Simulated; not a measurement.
# SiAs+ (triplet): correlated methods under varied settings

Aim: run SiAs+ (triplet) at one geometry under a spread of methods and options, and see what each costs and gives.

The runs use an electronic-structure code, Gaussian basis; the settings change from run to run.

19 further runs of the same task are left out: 6 that didn't finish, 13 set aside as unsound or not needed. Runs told in other sessions of the task aren't counted.

## Step 1: What is computed

The geometry is a PBE0/def2-TZVP stationary point (not a proven minimum) of the parent state, kept for this charge and spin. No spin-orbit coupling is included. The filled d shell of As may be among the frozen orbitals whatever the setting's name suggests.

2 atoms, charge 1, spin multiplicity 3.

Atoms are counted from 1 here; the program's logs count them from 0.

Bond lengths: Si1–As2 2.454 Å.

As a file:

```xyz
2
AsSi
Si    0.0000    0.0000    0.0000
As    0.0000    0.0000    2.4536
```

## Step 2: BCCD(T) on UHF/STO-3G

Contents of in.yaml:

```yaml
crystal:
  periodic: [false, false, false]
  atoms:
    - {symbol: Si, position_ang: [0.000000, 0.000000, 0.000000]}
    - {symbol: As, position_ang: [0.000000, 0.000000, 2.453600]}
basis:
  gaussian: {orbitals: STO-3G}
total_charge: 1
magnetization: {spin_polarized: true, initial_magnetization: 2}
correlation: {method: bccd_t, electrons: outside_noble_gas, diis_vectors: 1}
accuracy: high
output: {forces: true}
```

Started as:

```sh
$ dft run in.yaml --threads 1 --pin off --events-out ev --progress --plain --max-ram 2393MiB
```

The log of the run, shortened:

```text
Functional definition: HF
  name "HF"
  cite "Fock, Z. Phys. 61, 126 (1930) doi:10.1007/BF01340294"
  parent pbe
[...]
365 factors; integrals over basis functions are off by at most 4.9e-9 eV
[...]
mean field -67882.79098209 eV, -2494.6465559834 hartree, gradient 2.6e-8 eV, S^2 2.171150; 26 other end points of the search recorded, 0 dependent functions left out
determinant -67882.79098209 eV, -2494.6465559834 hartree, with singles and doubles -67884.44927754 eV, -2494.7074972172 hartree
determinant -67882.73226809 eV, -2494.6443982836 hartree, with singles and doubles -67883.92518102 eV, -2494.6882370254 hartree
determinant -67882.70341681 eV, -2494.6433380189 hartree, with singles and doubles -67884.08321657 eV, -2494.6940447248 hartree
determinant -67881.83017624 eV, -2494.6112470196 hartree, with singles and doubles -67883.73252654 eV, -2494.6811571039 hartree
determinant -67881.74057382 eV, -2494.6079541915 hartree, with singles and doubles -67883.99440456 eV, -2494.6907809437 hartree
determinant -67881.30439582 eV, -2494.5919249455 hartree, with singles and doubles -67882.44353789 eV, -2494.6337876445 hartree
determinant -67881.29247866 eV, -2494.5914869981 hartree, with singles and doubles -67882.57730630 eV, -2494.6387035430 hartree
determinant -67881.17737669 eV, -2494.5872570788 hartree, with singles and doubles -67882.22596632 eV, -2494.6257920368 hartree
[...]
determinant -67880.57338428 eV, -2494.5650607669 hartree, with singles and doubles -67883.15568444 eV, -2494.6599585474 hartree
determinant -67879.71005122 eV, -2494.5333338624 hartree, with singles and doubles -67880.94051767 eV, -2494.5785526702 hartree
determinant -67882.79098209 eV, -2494.6465559834 hartree, with singles and doubles -67884.48273680 eV, -2494.7087268224 hartree
determinant -67882.73226809 eV, -2494.6443982836 hartree, with singles and doubles -67884.03806953 eV, -2494.6923856016 hartree
determinant -67882.70341681 eV, -2494.6433380189 hartree, with singles and doubles -67884.52269680 eV, -2494.7101953254 hartree
determinant -67881.74057382 eV, -2494.6079541915 hartree, with singles and doubles -67884.38733029 eV, -2494.7052206979 hartree
19 core orbitals not correlated: weight in the atoms' cores, before any rotation towards them, 0.998 or more for the frozen orbitals, at most 0.001 for the correlated occupied ones
reference -67882.79098209 eV, -2494.6465559834 hartree; 5, 3 occupied and 3, 5 virtual orbitals, 365 factors
second order -0.95912371 eV of doubles, -0.00000000 eV of singles
cycle   1  -1.68915199 eV  change    2.6e-3 eV  update   4.1e-2
[...]
cycle 153  -1.64490370 eV  change   8.0e-11 eV  update  5.3e-10
perturbative correction -0.09498280 eV, -0.0034905536 hartree
[...]
Total energy: -67884.53086860 eV, -2494.7104956332 hartree
Atom 0 at     0.000000     0.000000     0.000000 Å, force     0.000000     0.000000     1.485982 eV/Å
Atom 1 at     0.000000     0.000000     2.453600 Å, force    -0.000000    -0.000000    -1.485982 eV/Å
Dipole moment:    -0.000129    -0.000000    -1.049144 e Å
```

Run time: 6 s. Hardware: 1 thread of Arm Neoverse V1, shared host.

From the report: ⟨S²⟩ of the determinant 2.171 (pure triplet: 2.00); correlation -1.7399 eV; largest double amplitude 0.12.

## Step 3: MP2 on UHF/cc-pVDZ

Contents of in.yaml:

```yaml
crystal:
  periodic: [false, false, false]
  atoms:
    - {symbol: Si, position_ang: [0.000000, 0.000000, 0.000000]}
    - {symbol: As, position_ang: [0.000000, 0.000000, 2.453600]}
basis:
  gaussian: {orbitals: cc-pVDZ}
total_charge: 1
magnetization: {spin_polarized: true, initial_magnetization: 2}
correlation: {method: mp2, electrons: outside_noble_gas}
output: {forces: true}
```

Launched as before.

The log of the run, shortened:

```text
Functional definition: HF
  name "HF"
  cite "Fock, Z. Phys. 61, 126 (1930) doi:10.1007/BF01340294"
  parent pbe
[...]
514 factors; integrals over basis functions are off by at most 1.2e-3 eV
[...]
mean field -68648.34137258 eV, -2522.7800139255 hartree, gradient 2.2e-6 eV, S^2 2.109694; 17 other end points of the search recorded, 0 dependent functions left out
19 core orbitals not correlated: weight in the atoms' cores, before any rotation towards them, 1.000 or more for the frozen orbitals, at most 0.000 for the correlated occupied ones
reference -68648.34137258 eV, -2522.7800139255 hartree; 5, 3 occupied and 21, 23 virtual orbitals, 514 factors
second order -3.20587065 eV of doubles, -0.00000000 eV of singles
[...]
Total energy: -68651.54724324 eV, -2522.8978274990 hartree
Atom 0 at     0.000000     0.000000     0.000000 Å, force     0.000000    -0.000000     1.583753 eV/Å
Atom 1 at     0.000000     0.000000     2.453600 Å, force    -0.000000    -0.000000    -1.583753 eV/Å
Dipole moment:    -0.048368    -0.000000    -0.838141 e Å
```

Wall time 6 s (1 thread of Arm Neoverse V1, shared host).

From the report: ⟨S²⟩ of the determinant 2.110 (pure triplet: 2.00).

## Step 4: MP2 on ROHF/6-31G

Contents of in.yaml:

```yaml
crystal:
  periodic: [false, false, false]
  atoms:
    - {symbol: Si, position_ang: [0.000000, 0.000000, 0.000000]}
    - {symbol: As, position_ang: [0.000000, 0.000000, 2.453600]}
basis:
  gaussian: {orbitals: 6-31G}
total_charge: 1
magnetization: {spin_polarized: false, initial_magnetization: 2}
correlation: {method: mp2, electrons: all}
output: {forces: true}
```

The command is unchanged.

The log of the run, shortened:

```text
Functional definition: HF
  name "HF"
  cite "Fock, Z. Phys. 61, 126 (1930) doi:10.1007/BF01340294"
  parent pbe
[...]
390 factors; integrals over basis functions are off by at most 4.5e-4 eV
[...]
mean field -68638.46414569 eV, -2522.4170325323 hartree, gradient 7.6e-7 eV, S^2 2.000000; 10 other end points of the search recorded, 0 dependent functions left out
[...]
reference -68638.46414569 eV, -2522.4170325323 hartree; 24, 22 occupied and 18, 20 virtual orbitals, 390 factors
second order -7.32296053 eV of doubles, -0.02951728 eV of singles
[...]
Total energy: -68645.81662351 eV, -2522.6872311082 hartree
Atom 0 at     0.000000     0.000000     0.000000 Å, force    -0.000000     0.000000     0.093358 eV/Å
Atom 1 at     0.000000     0.000000     2.453600 Å, force     0.000000    -0.000000    -0.093358 eV/Å
Dipole moment:     0.000000     0.000000    -0.857666 e Å
```

Wall time 4.3 s (1 thread of Arm Neoverse V1, shared host).

## Step 5: CCSD(T) on ROHF/cc-pVDZ

Contents of in.yaml:

```yaml
crystal:
  periodic: [false, false, false]
  atoms:
    - {symbol: Si, position_ang: [0.000000, 0.000000, 0.000000]}
    - {symbol: As, position_ang: [0.000000, 0.000000, 2.453600]}
basis:
  gaussian: {orbitals: cc-pVDZ}
total_charge: 1
magnetization: {spin_polarized: false, initial_magnetization: 2}
correlation: {method: ccsd_t, electrons: outside_noble_gas}
accuracy: high
```

The command is unchanged.

The log of the run, shortened:

```text
Functional definition: HF
  name "HF"
  cite "Fock, Z. Phys. 61, 126 (1930) doi:10.1007/BF01340294"
  parent pbe
[...]
829 factors; integrals over basis functions are off by at most 4.5e-9 eV
[...]
mean field -68648.22247330 eV, -2522.7756444574 hartree, gradient 1.8e-8 eV, S^2 2.000000; 13 other end points of the search recorded, 0 dependent functions left out
[...]
determinant -68648.22247330 eV, -2522.7756444574 hartree, with singles and doubles -68652.54772426 eV, -2522.9345944982 hartree
determinant -68646.89616468 eV, -2522.7269035147 hartree, with singles and doubles -68651.82362861 eV, -2522.9079844742 hartree
determinant -68645.87971120 eV, -2522.6895495380 hartree, with singles and doubles -68649.99708576 eV, -2522.8408602625 hartree
determinant -68645.05014645 eV, -2522.6590635960 hartree, with singles and doubles -68649.30259858 eV, -2522.8153383292 hartree
determinant -68644.92561596 eV, -2522.6544871847 hartree, with singles and doubles -68649.58027502 eV, -2522.8255427501 hartree
determinant -68640.75041840 eV, -2522.5010515044 hartree, with singles and doubles -68646.89782086 eV, -2522.7269643781 hartree
19 core orbitals not correlated: weight in the atoms' cores, before any rotation towards them, 1.000 or more for the frozen orbitals, at most 0.000 for the correlated occupied ones
reference -68648.22247330 eV, -2522.7756444574 hartree; 5, 3 occupied and 21, 23 virtual orbitals, 829 factors
second order -3.35498681 eV of doubles, -0.06122483 eV of singles
cycle   1  -4.32477651 eV  change    4.7e-4 eV  update   1.2e-3
[...]
cycle  20  -4.32466728 eV  change  -6.6e-10 eV  update  5.7e-10
perturbative correction -0.17908516 eV, -0.0065812583 hartree
Total energy: -68652.72622575 eV, -2522.9411543071 hartree
```

Run time: 12 s. Hardware: 1 thread of Arm Neoverse V1, shared host.

From the report: correlation -4.5038 eV; T1 0.038; largest double amplitude 0.09.

## Step 6: CISD/STO-3G

Contents of in.yaml:

```yaml
crystal:
  periodic: [false, false, false]
  atoms:
    - {symbol: Si, position_ang: [0.000000, 0.000000, 0.000000]}
    - {symbol: As, position_ang: [0.000000, 0.000000, 2.453600]}
basis:
  gaussian: {orbitals: STO-3G}
total_charge: 1
magnetization: {spin_polarized: false, initial_magnetization: 2}
correlation: {active_space: {ras: {orbitals: [3, 2, 3], electrons: 8, max_holes: 2, max_particles: 2}, fixed_orbitals: true}}
output: {forces: true}
```

The command is unchanged.

The log of the run, shortened:

```text
Functional definition: HF
  name "HF"
  cite "Fock, Z. Phys. 61, 126 (1930) doi:10.1007/BF01340294"
  parent pbe
[...]
264 factors; integrals over basis functions are off by at most 9.4e-6 eV
[...]
mean field -67882.71278724 eV, -2494.6436823758 hartree, gradient 1.3e-6 eV, S^2 2.000000; 5 other end points of the search recorded, 0 dependent functions left out
reference -67882.71278724 eV, -2494.6436823758 hartree; 24, 22 occupied and 3, 5 virtual orbitals, 264 factors
state -67884.42806111 eV, -2494.7067175277 hartree
[...]
Total energy: -67884.42806111 eV, -2494.7067175277 hartree
Atom 0 at     0.000000     0.000000     0.000000 Å, force    -0.000000     0.000000     1.505822 eV/Å
Atom 1 at     0.000000     0.000000     2.453600 Å, force     0.000000    -0.000000    -1.505822 eV/Å
Dipole moment:     0.000000    -0.000000    -1.072982 e Å
```

Wall time 0.66 s (1 thread of Arm Neoverse V1, shared host).

From the report: 230 determinants.

## Step 7: CCSD(T) on ROHF/def2-mTZVP

Contents of in.yaml:

```yaml
crystal:
  periodic: [false, false, false]
  atoms:
    - {symbol: Si, position_ang: [0.000000, 0.000000, 0.000000]}
    - {symbol: As, position_ang: [0.000000, 0.000000, 2.453600]}
basis:
  gaussian: {orbitals: def2-mTZVP, fitting: {mean_field: def2-universal-jkfit}}
total_charge: 1
magnetization: {spin_polarized: false, initial_magnetization: 2}
correlation: {method: ccsd_t, electrons: valence}
```

Same command.

The log of the run, shortened:

```text
Functional definition: HF
  name "HF"
  cite "Fock, Z. Phys. 61, 126 (1930) doi:10.1007/BF01340294"
  parent pbe
[...]
394 factors; integrals over basis functions are off by at most 6.8e-2 eV
[...]
mean field -68648.81031516 eV, -2522.7972472473 hartree, gradient 1.0e-6 eV, S^2 2.000000; 13 other end points of the search recorded, 0 dependent functions left out
[...]
determinant -68648.81031516 eV, -2522.7972472473 hartree, with singles and doubles -68655.89523823 eV, -2523.0576133676 hartree
determinant -68647.45730650 eV, -2522.7475250961 hartree, with singles and doubles -68655.16426797 eV, -2523.0307507063 hartree
determinant -68646.55464567 eV, -2522.7143529225 hartree, with singles and doubles -68653.35560174 eV, -2522.9642834483 hartree
determinant -68645.71522956 eV, -2522.6835049494 hartree, with singles and doubles -68652.66795333 eV, -2522.9390128353 hartree
determinant -68645.58266970 eV, -2522.6786334642 hartree, with singles and doubles -68652.94012576 eV, -2522.9490149875 hartree
determinant -68641.31570899 eV, -2522.5218255504 hartree, with singles and doubles -68650.27261197 eV, -2522.8509856639 hartree
14 core orbitals not correlated: weight in the atoms' cores, before any rotation towards them, 1.000 or more for the frozen orbitals, at most 0.000 for the correlated occupied ones
reference -68648.81031516 eV, -2522.7972472473 hartree; 10, 8 occupied and 34, 36 virtual orbitals, 394 factors
second order -6.36903963 eV of doubles, -0.07032063 eV of singles
cycle   1  -7.08225985 eV  change    2.7e-3 eV  update   1.6e-3
[...]
cycle   7  -7.08257555 eV  change    3.4e-6 eV  update   6.1e-6
perturbative correction -0.27065993 eV, -0.0099465690 hartree
Total energy: -68656.16355064 eV, -2523.0674736670 hartree
```

It took 16 s on 1 thread of Arm Neoverse V1, shared host.

From the report: correlation -7.3532 eV; T1 0.025; largest double amplitude 0.08.

## Step 8: BCCD/6-31G

Contents of in.yaml:

```yaml
crystal:
  periodic: [false, false, false]
  atoms:
    - {symbol: Si, position_ang: [0.000000, 0.000000, 0.000000]}
    - {symbol: As, position_ang: [0.000000, 0.000000, 2.453600]}
basis:
  gaussian: {orbitals: 6-31G}
total_charge: 1
magnetization: {spin_polarized: true, initial_magnetization: 2}
hamiltonian: {xc: {name: PBE}}
correlation: {method: bccd, electrons: all}
```

Launched as before.

The log of the run, shortened:

```text
Functional definition: PBE
  name "PBE"
  cite "Perdew, Burke & Ernzerhof, Phys. Rev. Lett. 77, 3865 (1996) doi:10.1103/PhysRevLett.77.3865"
  parent pbe
[...]
390 factors; integrals over basis functions are off by at most 4.5e-4 eV
[...]
mean field -68684.67736656 eV, -2524.1153370746 hartree, gradient 9.2e-7 eV, S^2 2.002619; 9 other end points of the search recorded, 0 dependent functions left out
reference -68637.85033228 eV, -2522.3944753054 hartree; 24, 22 occupied and 18, 20 virtual orbitals, 390 factors
second order -7.90008663 eV of doubles, -0.47848567 eV of singles
cycle   1  -7.69412539 eV  change    6.6e-1 eV  update   1.1e-1
[...]
cycle  10  -8.05722088 eV  change    3.7e-5 eV  update   2.9e-5
Total energy: -68645.90755316 eV, -2522.6905727112 hartree
```

Run time: 7 s. Hardware: 1 thread of Arm Neoverse V1, shared host.

From the report: ⟨S²⟩ of the determinant 2.003 (pure triplet: 2.00); correlation -8.0572 eV; largest double amplitude 0.10.

## Step 9: MP2 on UHF/cc-pVDZ

Contents of in.yaml:

```yaml
crystal:
  periodic: [false, false, false]
  atoms:
    - {symbol: Si, position_ang: [0.000000, 0.000000, 0.000000]}
    - {symbol: As, position_ang: [0.000000, 0.000000, 2.453600]}
basis:
  gaussian: {orbitals: cc-pVDZ}
total_charge: 1
magnetization: {spin_polarized: true, initial_magnetization: 2}
correlation: {method: mp2, electrons: all}
output: {forces: true}
```

Launched as before.

The log of the run, shortened:

```text
Functional definition: HF
  name "HF"
  cite "Fock, Z. Phys. 61, 126 (1930) doi:10.1007/BF01340294"
  parent pbe
[...]
514 factors; integrals over basis functions are off by at most 1.2e-3 eV
[...]
mean field -68648.34137258 eV, -2522.7800139255 hartree, gradient 2.2e-6 eV, S^2 2.109694; 17 other end points of the search recorded, 0 dependent functions left out
reference -68648.34137258 eV, -2522.7800139255 hartree; 24, 22 occupied and 21, 23 virtual orbitals, 514 factors
second order -4.04600564 eV of doubles, -0.00000000 eV of singles
[...]
Total energy: -68652.38737823 eV, -2522.9287018903 hartree
Atom 0 at     0.000000     0.000000     0.000000 Å, force     0.000000     0.000000     1.684068 eV/Å
Atom 1 at     0.000000     0.000000     2.453600 Å, force    -0.000000    -0.000000    -1.684068 eV/Å
Dipole moment:    -0.049553    -0.000000    -0.847156 e Å
```

Wall time 6 s (1 thread of Arm Neoverse V1, shared host).

From the report: ⟨S²⟩ of the determinant 2.110 (pure triplet: 2.00).

## Step 10: BCCD on ROHF/STO-3G

Contents of in.yaml:

```yaml
crystal:
  periodic: [false, false, false]
  atoms:
    - {symbol: Si, position_ang: [0.000000, 0.000000, 0.000000]}
    - {symbol: As, position_ang: [0.000000, 0.000000, 2.453600]}
basis:
  gaussian: {orbitals: STO-3G}
total_charge: 1
magnetization: {spin_polarized: false, initial_magnetization: 2}
correlation: {method: bccd, electrons: outside_noble_gas, diis_vectors: 4}
output: {forces: true}
```

Same command.

The log of the run, shortened:

```text
Functional definition: HF
  name "HF"
  cite "Fock, Z. Phys. 61, 126 (1930) doi:10.1007/BF01340294"
  parent pbe
[...]
264 factors; integrals over basis functions are off by at most 9.4e-6 eV
[...]
mean field -67882.71278724 eV, -2494.6436823758 hartree, gradient 1.3e-6 eV, S^2 2.000000; 9 other end points of the search recorded, 0 dependent functions left out
[...]
determinant -67882.71278724 eV, -2494.6436823758 hartree, with singles and doubles -67884.47781618 eV, -2494.7085459929 hartree
determinant -67880.77432645 eV, -2494.5724452558 hartree, with singles and doubles -67883.87101714 eV, -2494.6862465397 hartree
determinant -67880.59818689 eV, -2494.5659722463 hartree, with singles and doubles -67881.86988830 eV, -2494.6127064109 hartree
determinant -67880.52509562 eV, -2494.5632861916 hartree, with singles and doubles -67883.16129797 eV, -2494.6601648410 hartree
determinant -67880.43457133 eV, -2494.5599594852 hartree, with singles and doubles -67883.13884686 eV, -2494.6593397781 hartree
determinant -67879.57319369 eV, -2494.5283044408 hartree, with singles and doubles -67880.93568123 eV, -2494.5783749344 hartree
19 core orbitals not correlated: weight in the atoms' cores, before any rotation towards them, 0.998 or more for the frozen orbitals, at most 0.001 for the correlated occupied ones
reference -67882.71278724 eV, -2494.6436823758 hartree; 5, 3 occupied and 3, 5 virtual orbitals, 264 factors
second order -1.08925216 eV of doubles, -0.02260200 eV of singles
cycle   1  -1.74052858 eV  change    2.5e-2 eV  update   2.7e-2
[...]
cycle  11  -1.72310006 eV  change   -6.2e-8 eV  update   8.7e-7
[...]
Total energy: -67884.43588730 eV, -2494.7070051350 hartree
Atom 0 at     0.000000     0.000000     0.000000 Å, force    -0.000000     0.000000     1.530498 eV/Å
Atom 1 at     0.000000     0.000000     2.453600 Å, force    -0.000000     0.000000    -1.530498 eV/Å
Dipole moment:     0.000000    -0.000000    -1.090197 e Å
```

Wall time 2.2 s (1 thread of Arm Neoverse V1, shared host).

From the report: correlation -1.7231 eV; largest double amplitude 0.12.

## Step 11: The runs in one table

Where basis and cores are those of an earlier UCCSDT(Q)/cc-pVDZ run (-68652.7925 eV), and the records show the same count of frozen orbitals and kind of state, the miss against it is given; a blank cell means that this couldn't be shown.

| level | correlated | functions | energy (eV) | from UCCSDT(Q) (meV) | time |
| --- | --- | --- | --- | --- | --- |
| BCCD(T) on UHF/STO-3G | outside noble gas | 27 | -67884.5309 |  | 6 s |
| MP2 on UHF/cc-pVDZ | outside noble gas | 45 | -68651.5472 | 1245.3 | 6 s |
| MP2 on ROHF/6-31G | all | 42 | -68645.8166 |  | 4.3 s |
| CCSD(T) on ROHF/cc-pVDZ | outside noble gas | 45 | -68652.7262 | 66.3 | 12 s |
| CISD/STO-3G | outside noble gas | 27 | -67884.4281 |  | 0.66 s |
| CCSD(T) on ROHF/def2-mTZVP | valence | 58 | -68656.1636 |  | 16 s |
| BCCD/6-31G (on PBE orbitals) | all | 42 | -68645.9076 |  | 7 s |
| MP2 on UHF/cc-pVDZ | all | 45 | -68652.3874 |  | 6 s |
| BCCD on ROHF/STO-3G | outside noble gas | 27 | -67884.4359 |  | 2.2 s |

## Step 12: What came out

| quantity | value |
| --- | --- |
| runs | 9 |
| quickest | CISD/STO-3G, 0.66 s |
| slowest | CCSD(T) on ROHF/def2-mTZVP, 16 s |

Total energies in different bases, with other cores or another treatment of relativity can't be set against each other. «valence» and «outside noble gas» are the program's key words; the logs give how many orbitals each freezes, and for Ga to Kr the 3d shell needn't follow the word's plain sense. CCSD(T) on ROHF/def2-mTZVP took 24 times as long as CISD/STO-3G; the jobs differ in more than the method. Among the correlated runs with a miss given, it spans +66 to +1245 meV.
